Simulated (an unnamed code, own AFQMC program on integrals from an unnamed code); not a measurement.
# SiH₄O₃ (singlet): quantum Monte Carlo beside coupled cluster, def2-TZVP

How near does AFQMC come to the top of the ladder for SiH₄O₃ (singlet)?

Program: unnamed code, Gaussian basis, and an in-house AFQMC program on its integrals; all values are calculated. Level of theory: def2-TZVP, frozen cores. These are calculated values, not measurements.

Plan: PBE (unrestricted); CCSD(T) on RHF; r2SCAN (unrestricted); PBE0 (unrestricted); B3LYP (unrestricted); wB97M-V (unrestricted); B2PLYP (unrestricted); Phaseless AFQMC, CISD trial on RHF; UHF.

## 1. What is computed

The geometry is a PBE0/def2-SVP stationary point (not a proven minimum).

8 atoms, charge 0, spin multiplicity 1.

Atoms are counted from 1 here; the program's logs count them from 0.

Bond lengths: O1–Si2 1.649 Å, O1–H5 0.962 Å, Si2–O3 1.660 Å, Si2–O4 1.652 Å, Si2–H6 1.481 Å, O3–H7 0.961 Å, O4–H8 0.962 Å. Angles: Si2–O1–H5 115.9°, O1–Si2–O3 114.2°, O1–Si2–O4 108.8°, O1–Si2–H6 104.6°, O3–Si2–O4 104.4°, O3–Si2–H6 110.8°, O4–Si2–H6 114.2°, Si2–O3–H7 117.2°, Si2–O4–H8 115.2°.

## 2. PBE (unrestricted)

Input file in.yaml:

```yaml
crystal:
  periodic: [false, false, false]
  atoms:
    - {symbol: O, position_ang: [0.069636, 1.637759, -0.236467]}
    - {symbol: Si, position_ang: [-0.173609, 0.091193, 0.281985]}
    - {symbol: O, position_ang: [1.172245, -0.876370, 0.195237]}
    - {symbol: O, position_ang: [-1.269721, -0.638318, -0.715448]}
    - {symbol: H, position_ang: [0.145883, 1.754404, -1.188807]}
    - {symbol: H, position_ang: [-0.629045, 0.234251, 1.683934]}
    - {symbol: H, position_ang: [1.889233, -0.687687, 0.806907]}
    - {symbol: H, position_ang: [-1.112522, -1.572233, -0.883240]}
basis:
  gaussian: {orbitals: def2-TZVP}
magnetization: {spin_polarized: true, initial_magnetization: 0}
hamiltonian: {xc: {name: PBE}}
output: {orbitals: {seedname: orbitals}}
```

Launch:

```sh
dft run in.yaml --threads 1 --pin off --events-out ev --progress --plain --max-ram 8192MiB --backend cpu
```

What it wrote:

```text
Functional definition: PBE
  name "PBE"
  cite "Perdew, Burke & Ernzerhof, Phys. Rev. Lett. 77, 3865 (1996) doi:10.1103/PhysRevLett.77.3865"
  parent pbe
  parameter kappa = 0.804
  parameter beta = 0.06672455060314922
  exchange = pbe_x(kappa = kappa, mu = beta*pi^2/3)
  correlation = pbe_c(beta = beta)
881 factors; their error is unknown
mean field evaluation 1: about -14065.0151 eV, gradient 7.1e1 eV
mean field evaluation 2: about -14008.7862 eV, gradient 1.4e2 eV
mean field evaluation 4: about -14080.4331 eV, gradient 2.9e0 eV
mean field evaluation 8: about -14080.4798 eV, gradient 1.1e-1 eV
mean field evaluation 16: about -14080.4672 eV, gradient 1.1e-4 eV
mean field -14080.46718155 eV, -517.4476248385 hartree, gradient 3.8e-5 eV, S^2 0.000000; 0 other end points of the search recorded, 0 dependent functions left out
reference -14080.46721794 eV, -517.4476261758 hartree; 21, 21 occupied and 133, 133 virtual orbitals, 881 factors
Total energy: -14080.46721794 eV, -517.4476261758 hartree
```

Wall time 4.3 s (1 thread of AMD EPYC 7R13 (Zen 3), shared host); peak memory 0.74 GiB.

From the report: ⟨S²⟩ of the determinant 0.000 (pure singlet: 0.00).

## 3. CCSD(T) on RHF

Changes to in.yaml since step 2:

```diff
@@ -13,4 +13,3 @@
   gaussian: {orbitals: def2-TZVP}
-magnetization: {spin_polarized: true, initial_magnetization: 0}
-hamiltonian: {xc: {name: PBE}}
-output: {orbitals: {seedname: orbitals}}
+magnetization: {spin_polarized: false}
+correlation: {method: ccsd_t, electrons: outside_noble_gas, hamiltonian_folder: ham}
```

Launch:

```sh
dft run in.yaml --threads 1 --pin off --events-out ev --progress --plain --max-ram 24576MiB --backend cuda --devices 0, --max-vram 18GiB
```

What it wrote:

```text
Functional definition: HF
  name "HF"
  cite "Fock, Z. Phys. 61, 126 (1930) doi:10.1007/BF01340294"
  parent pbe
  exchange = exact_x
  correlation = 0
1026 factors; integrals over basis functions are off by at most 1.6e-3 eV
mean field evaluation 1: about -14039.2949 eV, gradient 5.5e1 eV
mean field evaluation 2: about -14039.4709 eV, gradient 5.6e1 eV
mean field evaluation 4: about -14044.6130 eV, gradient 2.9e0 eV
mean field evaluation 8: about -14044.6582 eV, gradient 9.4e-2 eV
mean field evaluation 16: about -14042.6320 eV, gradient 3.4e1 eV
mean field -14044.65825629 eV, -516.1316711074 hartree, gradient 1.2e-6 eV, S^2 0.000000; 0 other end points of the search recorded, 0 dependent functions left out
8 core orbitals not correlated: weight in the atoms' cores, before any rotation towards them, 1.000 or more for the frozen orbitals, at most 0.000 for the correlated occupied ones
reference -14044.65825629 eV, -516.1316711074 hartree; 13, 13 occupied and 133, 133 virtual orbitals, 1026 factors
second order -22.59892753 eV of doubles, -0.00000000 eV of singles
cycle   1  -22.47341448 eV  change    1.3e-1 eV  update   9.2e-2
cycle   2  -22.94859130 eV  change   -4.8e-1 eV  update   2.5e-2
cycle   3  -23.05503347 eV  change   -1.1e-1 eV  update   1.3e-2
cycle   4  -23.04049899 eV  change    1.5e-2 eV  update   2.6e-3
cycle   5  -23.04033766 eV  change    1.6e-4 eV  update   1.2e-3
cycle   6  -23.04092021 eV  change   -5.8e-4 eV  update   3.3e-4
cycle   7  -23.04071915 eV  change    2.0e-4 eV  update   1.2e-4
cycle   8  -23.04065855 eV  change    6.1e-5 eV  update   3.3e-5
cycle   9  -23.04065779 eV  change    7.6e-7 eV  update   1.1e-5
perturbative correction -0.76559375 eV, -0.0281350515 hartree
Total energy: -14068.46450783 eV, -517.0065347151 hartree
```

Run time: 6 s. Hardware: 1 × NVIDIA H100 80GB HBM3 with 1 thread of AMD EPYC 7R13 (Zen 3), shared host; peak host memory 0.78 GiB.

From the report: correlation -23.8063 eV; T1 0.011; largest double amplitude 0.02.

This run also writes the integrals to the folder ham.

## 4. r2SCAN (unrestricted)

Changes to in.yaml since step 3:

```diff
@@ -13,3 +13,3 @@
   gaussian: {orbitals: def2-TZVP}
-magnetization: {spin_polarized: false}
-correlation: {method: ccsd_t, electrons: outside_noble_gas, hamiltonian_folder: ham}
+magnetization: {spin_polarized: true, initial_magnetization: 0}
+hamiltonian: {xc: {name: r2SCAN}}
```

Launch:

```sh
dft run in.yaml --threads 1 --pin off --events-out ev --progress --plain --max-ram 8192MiB --backend cpu
```

What it wrote:

```text
Functional definition: r2SCAN
  name "r2SCAN"
  cite "Furness, Kaplan, Ning, Perdew & Sun, J. Phys. Chem. Lett. 11, 8208 (2020) doi:10.1021/acs.jpclett.0c02405"
  cite "Furness, Kaplan, Ning, Perdew & Sun, J. Phys. Chem. Lett. 11, 9248 (2020) doi:10.1021/acs.jpclett.0c03077"
  parent r2scan
  parameter k0 = 0.174
  parameter k1 = 0.065
  parameter a1 = 4.9479
  exchange = r2scan_x(k0 = k0, k1 = k1, a1 = a1)
  correlation = r2scan_c
881 factors; their error is unknown
mean field evaluation 1: about -14074.5005 eV, gradient 6.6e1 eV
mean field evaluation 2: about -14044.3585 eV, gradient 1.1e2 eV
mean field evaluation 4: about -14087.5237 eV, gradient 2.0e0 eV
mean field evaluation 8: about -14087.5313 eV, gradient 2.2e-1 eV
mean field evaluation 16: about -14087.5314 eV, gradient 8.7e-6 eV
mean field -14087.53142889 eV, -517.7072311398 hartree, gradient 8.9e-6 eV, S^2 0.000000; 0 other end points of the search recorded, 0 dependent functions left out
reference -14087.53144052 eV, -517.7072315674 hartree; 21, 21 occupied and 133, 133 virtual orbitals, 881 factors
Total energy: -14087.53144052 eV, -517.7072315674 hartree
```

It took 8.5 s on 1 thread of AMD EPYC 7R13 (Zen 3), shared host; peak memory 0.74 GiB.

From the report: ⟨S²⟩ of the determinant 0.000 (pure singlet: 0.00).

## 5. PBE0 (unrestricted)

Changes to in.yaml since step 4:

```diff
@@ -14,2 +14,3 @@
 magnetization: {spin_polarized: true, initial_magnetization: 0}
-hamiltonian: {xc: {name: r2SCAN}}
+hamiltonian: {xc: {name: PBE0}}
+output: {orbitals: {seedname: orbitals}}
```

Launched as before.

What it wrote:

```text
Functional definition: PBE0
  name "PBE0"
  cite "Adamo & Barone, J. Chem. Phys. 110, 6158 (1999) doi:10.1063/1.478522"
  cite "Perdew, Burke & Ernzerhof, Phys. Rev. Lett. 77, 3865 (1996) doi:10.1103/PhysRevLett.77.3865"
  parent pbe
  parameter a = 0.25
  parameter kappa = 0.804
  parameter beta = 0.06672455060314922
  exchange = (1 - a)*pbe_x(kappa = kappa, mu = beta*pi^2/3) + a*exact_x
  correlation = pbe_c(beta = beta)
897 factors; their error is unknown
mean field evaluation 1: about -14070.5454 eV, gradient 5.9e1 eV
mean field evaluation 2: about -14055.9570 eV, gradient 8.7e1 eV
mean field evaluation 4: about -14081.2055 eV, gradient 1.1e0 eV
mean field evaluation 8: about -14081.2098 eV, gradient 1.6e-2 eV
mean field evaluation 16: about -14081.2562 eV, gradient 3.4e-5 eV
mean field -14081.25620858 eV, -517.4766210470 hartree, gradient 3.4e-5 eV, S^2 0.000000; 0 other end points of the search recorded, 0 dependent functions left out
reference -14081.25623459 eV, -517.4766220027 hartree; 21, 21 occupied and 133, 133 virtual orbitals, 897 factors
Total energy: -14081.25623459 eV, -517.4766220027 hartree
```

Run time: 5.5 s. Hardware: 1 thread of AMD EPYC 7R13 (Zen 3), shared host; peak memory 2.3 GiB.

From the report: ⟨S²⟩ of the determinant 0.000 (pure singlet: 0.00).

## 6. B3LYP (unrestricted)

Changes to in.yaml since step 5:

```diff
@@ -14,3 +14,2 @@
 magnetization: {spin_polarized: true, initial_magnetization: 0}
-hamiltonian: {xc: {name: PBE0}}
-output: {orbitals: {seedname: orbitals}}
+hamiltonian: {xc: {name: B3LYP}}
```

Launched as before.

What it wrote:

```text
Functional definition: B3LYP
  name "B3LYP"
  cite "Stephens, Devlin, Chabalowski & Frisch, J. Phys. Chem. 98, 11623 (1994) doi:10.1021/j100096a001"
  cite "Becke, Phys. Rev. A 38, 3098 (1988) doi:10.1103/PhysRevA.38.3098"
  cite "Lee, Yang & Parr, Phys. Rev. B 37, 785 (1988) doi:10.1103/PhysRevB.37.785"
  cite "Vosko, Wilk & Nusair, Can. J. Phys. 58, 1200 (1980) doi:10.1139/p80-159"
  parameter a0 = 0.2
  parameter ax = 0.72
  parameter ac = 0.81
  exchange = (1 - a0 - ax)*slater_x + ax*b88_x + a0*exact_x
  correlation = (1 - ac)*vwn_rpa_c + ac*lyp_c
890 factors; their error is unknown
mean field evaluation 1: about -14078.9561 eV, gradient 6.5e1 eV
mean field evaluation 2: about -14054.6859 eV, gradient 1.0e2 eV
mean field evaluation 4: about -14091.7868 eV, gradient 1.2e0 eV
mean field evaluation 8: about -14091.7946 eV, gradient 2.9e-2 eV
mean field evaluation 16: about -14091.8292 eV, gradient 1.7e-5 eV
mean field -14091.82918044 eV, -517.8651705963 hartree, gradient 1.7e-5 eV, S^2 0.000000; 0 other end points of the search recorded, 0 dependent functions left out
reference -14091.82940580 eV, -517.8651788782 hartree; 21, 21 occupied and 133, 133 virtual orbitals, 890 factors
Total energy: -14091.82940580 eV, -517.8651788782 hartree
```

Wall time 6 s (1 thread of AMD EPYC 7R13 (Zen 3), shared host); peak memory 3.6 GiB.

From the report: ⟨S²⟩ of the determinant 0.000 (pure singlet: 0.00).

## 7. wB97M-V (unrestricted)

Changes to in.yaml since step 6:

```diff
@@ -14,2 +14,3 @@
 magnetization: {spin_polarized: true, initial_magnetization: 0}
-hamiltonian: {xc: {name: B3LYP}}
+hamiltonian: {xc: {name: wB97M-V}}
+output: {orbitals: {seedname: orbitals}}
```

Same command.

What it wrote:

```text
Functional definition: wB97M-V
  name "wB97M-V"
  cite "Mardirossian & Head-Gordon, J. Chem. Phys. 144, 214110 (2016) doi:10.1063/1.4952647"
  cite "Becke, J. Chem. Phys. 107, 8554 (1997) doi:10.1063/1.475007"
  cite "Vydrov & Van Voorhis, J. Chem. Phys. 133, 244103 (2010) doi:10.1063/1.3521275"
  # Of w^i u^j: cxij and so on, Table III.
  parameter omega = 0.3/bohr
  parameter cx = 0.15
  parameter cx01 = 1.007
  parameter cx10 = 0.259
  parameter css00 = 0.443
  parameter css04 = -1.437
  parameter css10 = -4.535
  parameter css20 = -3.390
  parameter css43 = 4.278
  parameter cos00 = 1.000
  parameter cos10 = 1.358
  parameter cos20 = 2.924
  parameter cos21 = -8.812
  parameter cos60 = -1.390
  parameter cos61 = 9.142
  parameter b = 6.0
  parameter c = 0.01
  gx(w, u) = 1 - cx + cx01*u + cx10*w
  gss(w, u) = css00 + css04*u^4 + css10*w + css20*w^2 + css43*w^4*u^3
  gos(w, u) = cos00 + cos10*w + (cos20 + cos21*u)*w^2 + (cos60 + cos61*u)*w^6
  exchange = spin_sum(e_x_unif_sr(omega)*gx(b97_w, b97_u_x)) + cx*exact_x_sr(omega) + exact_x_lr(omega)
  correlation = spin_sum(e_c_pw_mod_same_spin*gss(b97_w, b97_u_same))
      + integral(e_c_pw_mod_opposite_spin*gos(b97_w_opposite, b97_u_opposite)) + vv10(b, c)
881 factors; their error is unknown
217 factors; integrals over basis functions are off by at most 1.0e-5 eV
mean field evaluation 1: about -14080.1671 eV, gradient 5.3e1 eV
mean field evaluation 2: about -14079.0330 eV, gradient 5.7e1 eV
mean field evaluation 4: about -14088.8293 eV, gradient 4.5e-1 eV
mean field evaluation 8: about -14088.8589 eV, gradient 2.2e-1 eV
mean field evaluation 16: about -14088.8590 eV, gradient 3.3e-5 eV
mean field -14088.85900334 eV, -517.7560186012 hartree, gradient 3.3e-5 eV, S^2 0.000000; 0 other end points of the search recorded, 0 dependent functions left out
reference -14088.85904505 eV, -517.7560201340 hartree; 21, 21 occupied and 133, 133 virtual orbitals, 881 factors
Total energy: -14088.85904505 eV, -517.7560201340 hartree
```

Run time: 16 s. Hardware: 1 thread of AMD EPYC 7R13 (Zen 3), shared host; peak memory 3.6 GiB.

From the report: ⟨S²⟩ of the determinant 0.000 (pure singlet: 0.00).

## 8. B2PLYP (unrestricted)

Changes to in.yaml since step 7:

```diff
@@ -14,3 +14,3 @@
 magnetization: {spin_polarized: true, initial_magnetization: 0}
-hamiltonian: {xc: {name: wB97M-V}}
-output: {orbitals: {seedname: orbitals}}
+hamiltonian: {xc: {name: B2PLYP}}
+correlation: {electrons: outside_noble_gas}
```

The command is unchanged.

What it wrote:

```text
Functional definition: B2PLYP
  name "B2PLYP"
  cite "Grimme, J. Chem. Phys. 124, 034108 (2006) doi:10.1063/1.2148954"
  cite "Becke, Phys. Rev. A 38, 3098 (1988) doi:10.1103/PhysRevA.38.3098"
  cite "Lee, Yang & Parr, Phys. Rev. B 37, 785 (1988) doi:10.1103/PhysRevB.37.785"
  parameter a = 0.53
  parameter c = 0.27
  exchange = (1 - a)*b88_x + a*exact_x
  correlation = (1 - c)*lyp_c + c*(mp2_os + mp2_ss)
1026 factors; integrals over basis functions are off by at most 1.6e-3 eV
mean field evaluation 1: about -14068.3720 eV, gradient 5.2e1 eV
mean field evaluation 2: about -14068.4783 eV, gradient 5.2e1 eV
mean field evaluation 4: about -14076.6715 eV, gradient 1.8e0 eV
mean field evaluation 8: about -14076.7031 eV, gradient 1.4e-1 eV
mean field evaluation 16: about -14076.7031 eV, gradient 3.9e-5 eV
mean field -14076.70313346 eV, -517.3092986224 hartree, gradient 6.2e-6 eV, S^2 0.000000; 0 other end points of the search recorded, 0 dependent functions left out
8 core orbitals not correlated: weight in the atoms' cores, before any rotation towards them, 1.000 or more for the frozen orbitals, at most 0.000 for the correlated occupied ones
reference -14076.70327287 eV, -517.3093037458 hartree; 13, 13 occupied and 133, 133 virtual orbitals, 1026 factors
second order -27.11061477 eV of doubles, -0.00000000 eV of singles
Total energy: -14084.02313886 eV, -517.5783038592 hartree
```

Run time: 8 s. Hardware: 1 thread of AMD EPYC 7R13 (Zen 3), shared host; peak memory 3.6 GiB.

From the report: ⟨S²⟩ of the determinant 0.000 (pure singlet: 0.00).

## 9. Phaseless AFQMC, CISD trial on RHF

It reads the integrals that the CCSD(T) run on this determinant wrote.

Launch:

```sh
afqmc ham --method phaseless --trial cisd --walkers 900 --populations 20 --least-time 60 --time-step 0.005 --steps-per-block 50 --equilibration-blocks 28 --max-blocks 4000 --target-error 0.0003 --factor-cut 1e-05 --seed 6583 --release-times 0.21,0.42,0.63,0.9 --release-step 0.03 --release-every 5 --taylor-order 6
```

What it wrote:

```text
orbitals 146  electrons 13 13  factors 1024 of 1026
reference energy -516.13167111 Eh
CCSD correlation -0.84672863 Eh in 11 cycles, weight of the determinant in the CISD state 0.8135
energy of the start -516.978400 Eh
 block  time / (1/Eh)  mean weight  energy / Eh
     1     0.250  0.9997  -516.959213
     2     0.500  0.9992  -516.984872
     3     0.750  0.9995  -516.994646
     4     1.000  1.0004  -516.995545
     5     1.250  1.0006  -517.004178
     6     1.500  1.0003  -517.004029
     7     1.750  0.9999  -517.002297
     8     2.000  1.0007  -517.006187
     9     2.250  0.9997  -517.009663
    10     2.500  1.0006  -517.004435
    13     3.250  0.9993  -517.012266
    17     4.250  0.9989  -517.011195
    21     5.250  0.9995  -517.007435
    25     6.250  1.0002  -517.006931
    29     7.250  1.0003  -517.012653
    33     8.250  0.9991  -517.004376
    37     9.250  1.0005  -517.011291
    41    10.250  0.9982  -517.014115
    45    11.250  1.0008  -516.996601
    49    12.250  0.9999  -516.998109
    53    13.250  0.9997  -517.003888
    57    14.250  1.0012  -517.007507
    61    15.250  1.0008  -517.014359
    65    16.250  0.9995  -516.998332
    69    17.250  0.9999  -517.007048
    73    18.250  1.0001  -517.016217
    77    19.250  1.0005  -517.011018
    81    20.250  1.0001  -517.004213
    85    21.250  1.0006  -517.009304
    89    22.250  0.9998  -517.004705
    93    23.250  0.9991  -517.008439
    97    24.250  1.0018  -517.008298
   101    25.250  1.0000  -517.008035
   105    26.250  1.0013  -517.004318
   109    27.250  0.9996  -517.012187
   113    28.250  0.9992  -517.001146
   117    29.250  0.9986  -517.010029
   121    30.250  1.0004  -517.008797
   125    31.250  1.0005  -517.002467
   129    32.250  0.9994  -517.009000
   133    33.250  0.9999  -517.007661
   137    34.250  0.9997  -517.010071
   141    35.250  1.0001  -517.009967
   145    36.250  1.0013  -517.007333
   149    37.250  1.0003  -517.002232
   153    38.250  1.0001  -517.013220
   157    39.250  1.0004  -517.015909
   161    40.250  1.0006  -517.009561
error from the spread of 20 populations
released: time / (1/Eh)  energy / Eh  error  mean overlap
  0.21  -517.008636  0.000609  0.9891
  0.42  -517.008776  0.000674  0.9778
  0.63  -517.008963  0.001108  0.9677
  0.90  -517.007728  0.001387  0.9818
energy -517.008263 +/- 0.000608 Eh
```

Hardware: 1 × NVIDIA H100 80GB HBM3 with 2 threads of AMD EPYC 7R13 (Zen 3), shared host.

Energy -14068.5115 ± 0.0165 eV. Caveats: constraint bias not in the error; error above the target.

## 10. UHF

Changes to in.yaml since step 8:

```diff
@@ -14,3 +14,3 @@
 magnetization: {spin_polarized: true, initial_magnetization: 0}
-hamiltonian: {xc: {name: B2PLYP}}
-correlation: {electrons: outside_noble_gas}
+hamiltonian: {xc: hf}
+output: {orbitals: {seedname: orbitals}}
```

Launch:

```sh
dft run in.yaml --threads 1 --pin off --events-out ev --progress --plain --max-ram 24576MiB --backend cuda --devices 0, --max-vram 18GiB
```

What it wrote:

```text
Functional definition: HF
  name "HF"
  cite "Fock, Z. Phys. 61, 126 (1930) doi:10.1007/BF01340294"
  parent pbe
  exchange = exact_x
  correlation = 0
1030 factors; their error is unknown
mean field evaluation 1: about -14039.3603 eV, gradient 3.9e1 eV
mean field evaluation 2: about -14042.6936 eV, gradient 2.4e1 eV
mean field evaluation 4: about -14044.4330 eV, gradient 3.1e-1 eV
mean field evaluation 8: about -14044.6581 eV, gradient 2.1e-5 eV
mean field -14044.65812219 eV, -516.1316661794 hartree, gradient 1.7e-5 eV, S^2 0.000000; 0 other end points of the search recorded, 0 dependent functions left out
reference -14044.65812219 eV, -516.1316661794 hartree; 21, 21 occupied and 133, 133 virtual orbitals, 1030 factors
Total energy: -14044.65812219 eV, -516.1316661794 hartree
```

It took 3.2 s on 1 × NVIDIA H100 80GB HBM3 with 1 thread of AMD EPYC 7R13 (Zen 3), shared host; peak host memory 3.6 GiB.

From the report: ⟨S²⟩ of the determinant 0.000 (pure singlet: 0.00).

## 11. All levels side by side

On the RHF determinant, counted from CCSD(T) (a yardstick, not exact):

| level | energy (eV) | from CCSD(T) (kJ/mol) | statistical error (kJ/mol) |
| --- | --- | --- | --- |
| HF | -14044.6583 | +2297.0 |  |
| MP2 | -14067.2572 | +116.5 |  |
| CCSD | -14067.6989 | +73.9 |  |
| CCSD(T) | -14068.4645 | 0.0 |  |
| Phaseless AFQMC, CISD trial, step 0.005, 900 walkers | -14068.5115 | -4.5 | 1.6 |

The functionals' totals stand on their own zeros and serve differences with other points: PBE -14080.467 eV; r2SCAN -14087.531 eV; PBE0 -14081.256 eV; B3LYP -14091.829 eV; wB97M-V -14088.859 eV; B2PLYP -14084.023 eV.

## 12. Results

```
                                       quantity              value
Phaseless AFQMC, CISD trial on RHF from CCSD(T)  -4.5 ± 1.6 kJ/mol
```

On RHF the phaseless walk with the CISD trial lies -4.5 kJ/mol from CCSD(T), within three error bars. Error bars are statistical and leave out the constraint, the time step and what remains of the start.
